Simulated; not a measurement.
**TiO2: B on a Ti site**

Aim: put B on a Ti site into a supercell of TiO2 (P1 host), relax it, and see where its spin, its levels and any extra charge sit.

Program: an electronic-structure code. Level of theory: DFT PBE, scalar-relativistic, plane waves, PAW. These are calculated values, not measurements.

## (1) The system as given

It takes space group P1 (No. 1, triclinic). Conventional cell: a = 2.968 Å, b = 4.708 Å, c = 7.241 Å, α = 88.08°, β = 78.18°, γ = 90.00°. Ti (site symmetry 1) has 6 O at 1.95 to 1.98 Å in its first shell of neighbours. Ti (site symmetry 1) has 6 O at 1.96 to 1.97 Å in its first shell of neighbours. O (site symmetry 1) has 3 Ti at 1.96 Å in its first shell of neighbours. O (site symmetry 1) is surrounded by 3 Ti at 1.95 to 1.98 Å. O (site symmetry 1) is surrounded by 3 Ti at 1.97 Å. Only part of the 9 independent sites is listed.

Structure file:

```cif
data_structure
_symmetry_space_group_name_H-M 'P1'
_symmetry_Int_Tables_number 1
_cell_length_a 2.9683
_cell_length_b 4.7076
_cell_length_c 7.2412
_cell_angle_alpha 88.082
_cell_angle_beta 78.178
_cell_angle_gamma 89.997
_cell_volume 98.98
loop_
_atom_site_label
_atom_site_type_symbol
_atom_site_symmetry_multiplicity
_atom_site_Wyckoff_symbol
_atom_site_fract_x
_atom_site_fract_y
_atom_site_fract_z
_atom_site_occupancy
Ti1 Ti 1 a 0.66171 0.52047 0.68450 1
Ti2 Ti 1 a 0.34464 0.48026 0.31696 1
Ti3 Ti 1 a 0.00337 0.00039 0.00070 1
O1 O 1 a 0.56803 0.81530 0.87283 1
O2 O 1 a 0.22941 0.70301 0.54951 1
O3 O 1 a 0.90650 0.69184 0.19517 1
O4 O 1 a 0.10124 0.30895 0.80624 1
O5 O 1 a 0.77793 0.29773 0.45188 1
O6 O 1 a 0.44004 0.18544 0.12854 1
```

The runs take a perfect supercell of 54 atoms; the defect goes to fractional position (0.221, 0.260, 0.684).

## (2) The perfect supercell

input.yaml

```yaml
crystal:
  lattice:
    - [8.904794, 0.0, 0.0]
    - [0.000416, 9.415214, 0.0]
    - [1.48357, 0.242353, 7.083465]
  atoms:
    - { symbol: Ti, position: [0.220569, 0.260237, 0.684496] }
    - { symbol: Ti, position: [0.220569, 0.760237, 0.684496] }
    - { symbol: Ti, position: [0.553903, 0.260237, 0.684496] }
    - { symbol: Ti, position: [0.553903, 0.760237, 0.684496] }
    - { symbol: Ti, position: [0.887236, 0.260237, 0.684496] }
    - { symbol: Ti, position: [0.887236, 0.760237, 0.684496] }
    - { symbol: Ti, position: [0.11488, 0.24013, 0.31696] }
    - { symbol: Ti, position: [0.11488, 0.74013, 0.31696] }
    - { symbol: Ti, position: [0.448213, 0.24013, 0.31696] }
    - { symbol: Ti, position: [0.448213, 0.74013, 0.31696] }
    - { symbol: Ti, position: [0.781547, 0.24013, 0.31696] }
    - { symbol: Ti, position: [0.781547, 0.74013, 0.31696] }
    - { symbol: Ti, position: [0.001124, 0.000194, 0.000703] }
    - { symbol: Ti, position: [0.001124, 0.500194, 0.000703] }
    - { symbol: Ti, position: [0.334457, 0.000194, 0.000703] }
    - { symbol: Ti, position: [0.334457, 0.500194, 0.000703] }
    - { symbol: Ti, position: [0.667791, 0.000194, 0.000703] }
    - { symbol: Ti, position: [0.667791, 0.500194, 0.000703] }
    - { symbol: O, position: [0.189342, 0.40765, 0.872827] }
    - { symbol: O, position: [0.189342, 0.90765, 0.872827] }
    - { symbol: O, position: [0.522675, 0.40765, 0.872827] }
    - { symbol: O, position: [0.522675, 0.90765, 0.872827] }
    - { symbol: O, position: [0.856009, 0.40765, 0.872827] }
    - { symbol: O, position: [0.856009, 0.90765, 0.872827] }
    - { symbol: O, position: [0.076469, 0.351504, 0.549515] }
    - { symbol: O, position: [0.076469, 0.851504, 0.549515] }
    - { symbol: O, position: [0.409802, 0.351504, 0.549515] }
    - { symbol: O, position: [0.409802, 0.851504, 0.549515] }
    - { symbol: O, position: [0.743136, 0.351504, 0.549515] }
    - { symbol: O, position: [0.743136, 0.851504, 0.549515] }
    - { symbol: O, position: [0.302166, 0.345918, 0.195172] }
    - { symbol: O, position: [0.302166, 0.845918, 0.195172] }
    - { symbol: O, position: [0.635499, 0.345918, 0.195172] }
    - { symbol: O, position: [0.635499, 0.845918, 0.195172] }
    - { symbol: O, position: [0.968832, 0.345918, 0.195172] }
    - { symbol: O, position: [0.968832, 0.845918, 0.195172] }
    - { symbol: O, position: [0.033745, 0.154477, 0.806243] }
    - { symbol: O, position: [0.033745, 0.654477, 0.806243] }
    - { symbol: O, position: [0.367079, 0.154477, 0.806243] }
    - { symbol: O, position: [0.367079, 0.654477, 0.806243] }
    - { symbol: O, position: [0.700412, 0.154477, 0.806243] }
    - { symbol: O, position: [0.700412, 0.654477, 0.806243] }
    - { symbol: O, position: [0.259309, 0.148864, 0.451878] }
    - { symbol: O, position: [0.259309, 0.648864, 0.451878] }
    - { symbol: O, position: [0.592642, 0.148864, 0.451878] }
    - { symbol: O, position: [0.592642, 0.648864, 0.451878] }
    - { symbol: O, position: [0.925975, 0.148864, 0.451878] }
    - { symbol: O, position: [0.925975, 0.648864, 0.451878] }
    - { symbol: O, position: [0.146679, 0.092719, 0.128539] }
    - { symbol: O, position: [0.146679, 0.592719, 0.128539] }
    - { symbol: O, position: [0.480013, 0.092719, 0.128539] }
    - { symbol: O, position: [0.480013, 0.592719, 0.128539] }
    - { symbol: O, position: [0.813346, 0.092719, 0.128539] }
    - { symbol: O, position: [0.813346, 0.592719, 0.128539] }
basis:
  ecutwfc: 420
  fft_grid_basis: typed
kpoints:
  mp_grid: { grid: [2, 1, 2] }
hamiltonian:
  xc: pbe
  pseudopotentials: { kind: paw }
scf:
  occupations: { method: gaussian, width: 0.05 }
output:
  forces: true
  stress: false
  eigenvalues: true
  bader: false
  write_density: true
  volumetric_format: npy
```

Command:

```console
> dft run input.yaml --threads 8 --pin off --max-ram 16384MiB --backend cpu --events-out ev --progress --plain --runs-dir out
```

Output (excerpt; [...] marks lines left out):

```text
Warning: the atoms were moved onto the symmetric positions of the space group found under crystal.symmetry.tolerance 1.0e-5 (fractional; no operation is sought that the atoms, as they stand in a round, miss by more than twice it, and no atom is moved by as much as it), and the run uses [...]
Warning: RAYON_NUM_THREADS=8 ignored (pool sized by the plan → 8); use --threads N
[...]
Pseudopotentials: kind: paw
Pseudopotential: Ti, paw, valence charge 12, recommended cutoff 420 eV (normal), Ti.paw
Pseudopotential: O, paw, valence charge 6, recommended cutoff 420 eV (normal), O.paw
Functional definition: PBE
[...]
Crystal: 54 atoms, lattice volume = 593.882 Å³
Basis set: ecut = 420 eV, 11597 PW (Γ), exchange–correlation on 120×128×100 points (8 copies of the dense FFT grid, shifted against one another)
[...]
k-points: 4
[...]
SCF iter   1: F=—  HF=-65494.429740 eV  |F-HF|=—  |Δ(HF+E_count)|=         —  Δρ=3.32e-3  dr2=4.99e-2  ethr=1.77e-3  ⟨swp⟩=5.0  Hψ=4088  notcnv=0
[...]
SCF iter  10: F=-65494.436196 eV  HF=-65494.436196 eV  |F-HF|=1.11e-8  |Δ(HF+E_count)|=   7.17e-8  Δρ=1.56e-6  dr2=1.61e-8  ethr=2.31e-11  ⟨swp⟩=8.2  Hψ=3526  notcnv=0
[...]
SCF converged after 10 iterations
Free energy (F): -65494.436196 eV
[...]
E sigma→0 (E₀):  -65494.436196 eV
Fermi energy:    9.054569 eV
[...]
--- Forces (eV/Å), atoms counted from 1 ---
  atom   1  Ti     0.00023897    -0.01200489    -0.09668823
  atom   2  Ti     0.00023897    -0.01200489    -0.09668823
  atom   3  Ti     0.00023897    -0.01200489    -0.09668823
  atom   4  Ti     0.00023897    -0.01200489    -0.09668823
  atom   5  Ti     0.00023897    -0.01200489    -0.09668823
  atom   6  Ti     0.00023897    -0.01200489    -0.09668823
  atom   7  Ti     0.00389185     0.01527226     0.09296520
  atom   8  Ti     0.00389185     0.01527226     0.09296520
[...]
--- Band table (eV) ---
[...]
```

Wall time 7.1 s (8 threads of Intel Xeon Platinum 8259CL at 2.50GHz (Skylake/Cascade Lake), shared host); peak memory 3.1 GiB.

## (3) Relaxing the defect cell

Atoms within 3.2 Å of the site are nudged at random by about 0.03 Å, and the nearest get small starting moments, so that symmetry and spin can break.

input.yaml, as its differences from that of step 2:

```diff
@@ -6,11 +6,11 @@
   atoms:
-    - { symbol: Ti, position: [0.220569, 0.260237, 0.684496] }
+    - { symbol: B, position: [0.2206058441, 0.262745378, 0.6839673038], spin: 0.5 }
     - { symbol: Ti, position: [0.220569, 0.760237, 0.684496] }
-    - { symbol: Ti, position: [0.553903, 0.260237, 0.684496] }
+    - { symbol: Ti, position: [0.5583908534, 0.2598208577, 0.6825786268] }
     - { symbol: Ti, position: [0.553903, 0.760237, 0.684496] }
-    - { symbol: Ti, position: [0.887236, 0.260237, 0.684496] }
+    - { symbol: Ti, position: [0.8832283565, 0.2657547547, 0.6743840529] }
     - { symbol: Ti, position: [0.887236, 0.760237, 0.684496] }
-    - { symbol: Ti, position: [0.11488, 0.24013, 0.31696] }
+    - { symbol: Ti, position: [0.1168669871, 0.2432824466, 0.3159878947] }
     - { symbol: Ti, position: [0.11488, 0.74013, 0.31696] }
-    - { symbol: Ti, position: [0.448213, 0.24013, 0.31696] }
+    - { symbol: Ti, position: [0.4428467247, 0.2439432149, 0.3205354564] }
     - { symbol: Ti, position: [0.448213, 0.74013, 0.31696] }
@@ -24,3 +24,3 @@
     - { symbol: Ti, position: [0.667791, 0.500194, 0.000703] }
-    - { symbol: O, position: [0.189342, 0.40765, 0.872827] }
+    - { symbol: O, position: [0.1918536352, 0.4076531791, 0.8728539345], spin: 0.5 }
     - { symbol: O, position: [0.189342, 0.90765, 0.872827] }
@@ -30,5 +30,5 @@
     - { symbol: O, position: [0.856009, 0.90765, 0.872827] }
-    - { symbol: O, position: [0.076469, 0.351504, 0.549515] }
+    - { symbol: O, position: [0.0814871818, 0.3517310227, 0.5480480175], spin: 0.5 }
     - { symbol: O, position: [0.076469, 0.851504, 0.549515] }
-    - { symbol: O, position: [0.409802, 0.351504, 0.549515] }
+    - { symbol: O, position: [0.411712031, 0.3502140258, 0.5463770776], spin: 0.5 }
     - { symbol: O, position: [0.409802, 0.851504, 0.549515] }
@@ -42,5 +42,5 @@
     - { symbol: O, position: [0.968832, 0.845918, 0.195172] }
-    - { symbol: O, position: [0.033745, 0.154477, 0.806243] }
+    - { symbol: O, position: [0.0346509405, 0.1524688876, 0.8038165389], spin: 0.5 }
     - { symbol: O, position: [0.033745, 0.654477, 0.806243] }
-    - { symbol: O, position: [0.367079, 0.154477, 0.806243] }
+    - { symbol: O, position: [0.3702643158, 0.1593675537, 0.8132871737], spin: 0.5 }
     - { symbol: O, position: [0.367079, 0.654477, 0.806243] }
@@ -48,3 +48,3 @@
     - { symbol: O, position: [0.700412, 0.654477, 0.806243] }
-    - { symbol: O, position: [0.259309, 0.148864, 0.451878] }
+    - { symbol: O, position: [0.2602001458, 0.1562353299, 0.4545463317], spin: 0.5 }
     - { symbol: O, position: [0.259309, 0.648864, 0.451878] }
@@ -60,2 +60,4 @@
     - { symbol: O, position: [0.813346, 0.592719, 0.128539] }
+magnetization:
+  spin_polarized: true
 basis:
@@ -73,5 +75,10 @@
   stress: false
-  eigenvalues: true
+  eigenvalues: false
   bader: false
-  write_density: true
+  write_density: false
   volumetric_format: npy
+  populations: true
+relax:
+  adjacent_minimum: "off"
+  max_steps: 30
+  f_tol: 0.05
```

Command:

```console
> dft run input.yaml --threads 8 --pin off --max-ram 16384MiB --backend cpu --events-out ev --progress --plain --runs-dir out
```

Output:

```text
settings of this run that can trade accuracy for cost: output.eigenvalues: false. Do not mix this run's numbers with those of runs without the same settings; the input reference describes each key
Warning: RAYON_NUM_THREADS=8 ignored (pool sized by the plan → 8); use --threads N
Engine: dft, x86_64-unknown-linux-gnu
[... 1 set-up line as earlier in the session ...]
Pseudopotential: B, paw, valence charge 3, recommended cutoff 420 eV (normal), B.paw
[... 3 set-up lines as earlier in the session ...]
  parameter kappa = 0.804
  parameter beta = 0.06672455060314922
  exchange = pbe_x(kappa = kappa, mu = beta*pi^2/3)
  correlation = pbe_c(beta = beta)
Crystal: 54 atoms, lattice volume = 593.882 Å³
Basis set: ecut = 420 eV, 11597 PW (Γ), exchange–correlation on 120×128×100 points (8 copies of the dense FFT grid, shifted against one another)
Bands: 268, of which v1, the nominal top of the filled ones, is band 212 counted from 1 (211 counted from 0)
Symmetry: 1 space group operations
Space group: P1 (ITA 1), of the structure as read, at distance tolerance 8.4e-5 Å
Magnetic group: BNS 1.1 (UNI 1), of the structure as read, at distance tolerance 8.4e-5 Å
k-points: 4
Non-local potential: B, projectors of the file, l = 0: 2, l = 1: 2, l = 2: 1
Non-local potential: Ti, projectors of the file, l = 0: 3, l = 1: 2, l = 2: 3, l = 3: 1
Non-local potential: O, projectors of the file, l = 0: 2, l = 1: 2, l = 2: 1
PAW form: soft (Blöchl's): semilocal exchange-correlation on the pseudo side does not see the compensation charge
PAW one-centre angular grid: B, 110 points (default); XC on 64 Gauss nodes
PAW one-centre angular grid: Ti, 590 points (default); XC on 64 Gauss nodes
PAW one-centre angular grid: O, 110 points (default); XC on 64 Gauss nodes
Initial density: superposition of atomic densities (chi_scale 0.1, normalization cell, long waves kept (reshape's long-wave potential 0.34 eV rms))
Starting moments: Σ|m| = 3.5 μB on 7 of 54 sites
Initial wavefunctions: pseudopotential atomic-orbital guess
Functional: x = pbe(κ = 0.804, μ = 0.2195149727645171), c = pbe(β = 0.06672455060314922)
SCF iter   1: F=—  HF=-63148.171483 eV  |F-HF|=—  |Δ(HF+E_count)|=         —  Δρ=4.10e-2 (↑4.10e-2 ↓3.81e-2)  dr2=7.20e1  dr2_m=3.79e-1  M=1.000 μB ∫|m|=2.619 μB  β_m=0.30  ethr=3.10e-3  ⟨swp⟩=5.0  Hψ=8065  notcnv=0  defer=3
Mixer restart at iter 1: flushing history
preconditioner: auto → Resta (q_TF=auto, 2.578 Å⁻¹)  ε∞=8.5  [insulator: Δε(μ)=0.078 eV  Ē_g=9.453 eV  σ=0.050 eV  W_gap=0.72  n_scr=172 (ndim 8)  ℏωp=25.8 eV  f_vac=0.004  D(μ)=4.68/eV (n_scr^D=16)  ε∞_Penn≈8.5]
spin=Collinear: Resta preconditioning applied to the charge; magnetization (m = ρ↑ − ρ↓) channel mixes plain (no charge-response kernel on spin).
SCF iter   2: F=—  HF=-63136.481902 eV  |F-HF|=—  |Δ(HF+E_count)|=    1.17e1  Δρ=2.37e-2 (↑2.37e-2 ↓2.35e-2)  dr2=2.60e1  dr2_m=2.51e-1  M=1.000 μB ∫|m|=2.094 μB  β_m=0.46  ethr=3.10e-3  ⟨swp⟩=2.4  Hψ=3312  notcnv=0  defer=378
SCF iter   3: F=—  HF=-63138.335422 eV  |F-HF|=—  |Δ(HF+E_count)|=    1.85e0  Δρ=1.33e-2 (↑1.09e-2 ↓1.33e-2)  dr2=3.46e0  dr2_m=1.16e-1  M=1.000 μB ∫|m|=1.555 μB  β_m=0.58  ethr=3.10e-3  ⟨swp⟩=2.4  Hψ=3387  notcnv=0  defer=400
SCF iter   4: F=—  HF=-63140.489742 eV  |F-HF|=—  |Δ(HF+E_count)|=    2.15e0  Δρ=8.83e-3 (↑6.75e-3 ↓8.83e-3)  dr2=1.29e0  dr2_m=7.06e-2  M=0.870 μB ∫|m|=1.307 μB  β_m=0.64  ethr=8.17e-4  ⟨swp⟩=2.0  Hψ=3535  notcnv=0  defer=400
SCF iter   5: F=—  HF=-63140.610997 eV  |F-HF|=—  |Δ(HF+E_count)|=   1.21e-1  Δρ=4.47e-3 (↑4.35e-3 ↓4.47e-3)  dr2=4.97e-1  dr2_m=1.22e-2  M=0.937 μB ∫|m|=1.285 μB  β_m=0.63  ethr=3.04e-4  ⟨swp⟩=2.0  Hψ=3086  notcnv=0  defer=400
SCF iter   6: F=—  HF=-63140.548625 eV  |F-HF|=—  |Δ(HF+E_count)|=   6.24e-2  Δρ=1.89e-3 (↑1.89e-3 ↓1.68e-3)  dr2=8.75e-2  dr2_m=1.54e-3  M=0.858 μB ∫|m|=1.170 μB  β_m=0.63  ethr=1.18e-4  ⟨swp⟩=2.1  Hψ=3415  notcnv=0  defer=400
[... 131 lines left out ...]
    - { symbol: O, position: [0.37791367425907146, 0.34784549500934553, 0.5593723646243547] }
    - { symbol: O, position: [0.41037870411752486, 0.8523485784262271, 0.5477597544132305] }
    - { symbol: O, position: [0.7440857656164844, 0.35355826290225806, 0.5474407882707101] }
    - { symbol: O, position: [0.7434036943891863, 0.8520220886698792, 0.5478412508389578] }
    - { symbol: O, position: [0.3014335500034552, 0.34586132796851105, 0.1905722318879298] }
    - { symbol: O, position: [0.30184294772935005, 0.8405642315054086, 0.19702892807069314] }
    - { symbol: O, position: [0.6356732625659733, 0.34682861509049223, 0.1924627757534938] }
    - { symbol: O, position: [0.6331075114789456, 0.8421496918623066, 0.1996698796173634] }
    - { symbol: O, position: [0.9717818778985027, 0.345058061801529, 0.18785930148993582] }
    - { symbol: O, position: [0.9680553399704149, 0.8406447541152642, 0.19841217753403462] }
    - { symbol: O, position: [0.007106213561604485, 0.145218762183223, 0.82010599705416] }
    - { symbol: O, position: [0.03360772482491292, 0.6570357899061913, 0.8061501877217075] }
    - { symbol: O, position: [0.387387976753545, 0.14397453619697526, 0.8165663791087995] }
    - { symbol: O, position: [0.3659503080513692, 0.6566821255929859, 0.8064767361827427] }
    - { symbol: O, position: [0.6994782531375763, 0.1570818592061572, 0.8109687784428165] }
    - { symbol: O, position: [0.7009196832884023, 0.6528308447061245, 0.8040583123725044] }
    - { symbol: O, position: [0.26474916049743724, 0.1296669003474886, 0.4214090472837337] }
    - { symbol: O, position: [0.25813674112826995, 0.6448594029423349, 0.4568512447115223] }
    - { symbol: O, position: [0.5870571161662401, 0.1562879873805979, 0.45675892853884076] }
    - { symbol: O, position: [0.5918676228680365, 0.6445881948046432, 0.4550700535147293] }
    - { symbol: O, position: [0.9312076135526279, 0.1562994506444569, 0.45561986159803747] }
    - { symbol: O, position: [0.9249753862669777, 0.6445958224453342, 0.45539552727203286] }
    - { symbol: O, position: [0.14826456820295805, 0.09195573897856123, 0.12713683908299248] }
    - { symbol: O, position: [0.14686941856856045, 0.5876139537623101, 0.1252435853324305] }
    - { symbol: O, position: [0.47905015155414027, 0.08989575823240974, 0.1343224811665263] }
    - { symbol: O, position: [0.4794180911965156, 0.5903159220144353, 0.12593169045832897] }
    - { symbol: O, position: [0.8077935859440822, 0.08675442609757342, 0.14370701248236675] }
    - { symbol: O, position: [0.8141067219936624, 0.5903002533853575, 0.12614083108766347] }
--- Löwdin populations: 54 sites ---
  site symbol       q [e]    m [muB]
     0      B      2.3963    -0.0041
     1     Ti     10.6554    -0.0016
     2     Ti     10.6347    -0.0062
     3     Ti     10.6532    -0.0020
     4     Ti     10.6324    -0.0038
     5     Ti     10.6501    -0.0015
     6     Ti     10.6477    -0.0377
     7     Ti     10.6523    -0.0015
     8     Ti     10.6485    -0.0448
     9     Ti     10.6530    -0.0018
    10     Ti     10.6449    -0.0033
    11     Ti     10.6518    -0.0018
    12     Ti     10.6471    -0.0091
    13     Ti     10.6236    -0.0029
    14     Ti     10.6414    -0.0136
    15     Ti     10.6226    -0.0059
    16     Ti     10.6366    -0.0076
    17     Ti     10.6280    -0.0039
    18      O      6.5525     0.0271
    19      O      6.6398     0.0116
    20      O      6.6361     0.0177
    21      O      6.6495     0.0104
    22      O      6.6373     0.0110
    23      O      6.6383     0.0153
    24      O      6.5381     0.0592
    25      O      6.5980     0.0016
    26      O      6.5431     0.0500
    27      O      6.6008     0.0014
    28      O      6.6292     0.0084
    29      O      6.6014     0.0013
    30      O      6.6542     0.0272
    31      O      6.6659     0.0079
    32      O      6.6741     0.0085
    33      O      6.6482     0.0153
    34      O      6.6761     0.0036
    35      O      6.6612     0.0065
    36      O      6.5143     0.0312
    37      O      6.6562     0.0099
    38      O      6.5123     0.0460
    39      O      6.6616     0.0075
    40      O      6.6497     0.0263
    41      O      6.6522     0.0114
    42      O      6.4265     0.3973
    43      O      6.6262     0.0032
    44      O      6.5953     0.0162
    45      O      6.6191     0.0030
    46      O      6.6027     0.0101
    47      O      6.6135     0.0042
    48      O      6.6157     0.0844
    49      O      6.6515     0.0059
    50      O      6.6114     0.1535
    51      O      6.6306     0.0116
    52      O      6.6480     0.0148
    53      O      6.6364     0.0070
  spilling = 0.003578 (of n_electrons = 423.000000)
settings of this run that can trade accuracy for cost: output.eigenvalues: false. Do not mix this run's numbers with those of runs without the same settings; the input reference describes each key
```

Run time: 5 min. Hardware: 8 threads of Intel Xeon Platinum 8259CL at 2.50GHz (Skylake/Cascade Lake), shared host; peak memory 5.1 GiB.

```
step  energy from step 1 (eV)  largest force component (eV/Å)
   1                    0.000                           2.057
   2                   -1.271                           0.763
   3                   -1.791                           1.852
   4                   -2.448                           1.940
   5                   -2.866                           2.893
   6                   -3.812                           1.915
   7                   -4.626                           1.022
   8                   -5.192                           0.829
   9                   -5.148                           0.760
  10                   -5.349                           0.277
  11                   -5.361                           0.331
  12                   -5.383                           0.133
  13                   -5.386                           0.098
  14                   -5.389                           0.054
  15                   -5.392                           0.041
```

(Part 1 of 3 ends here.)
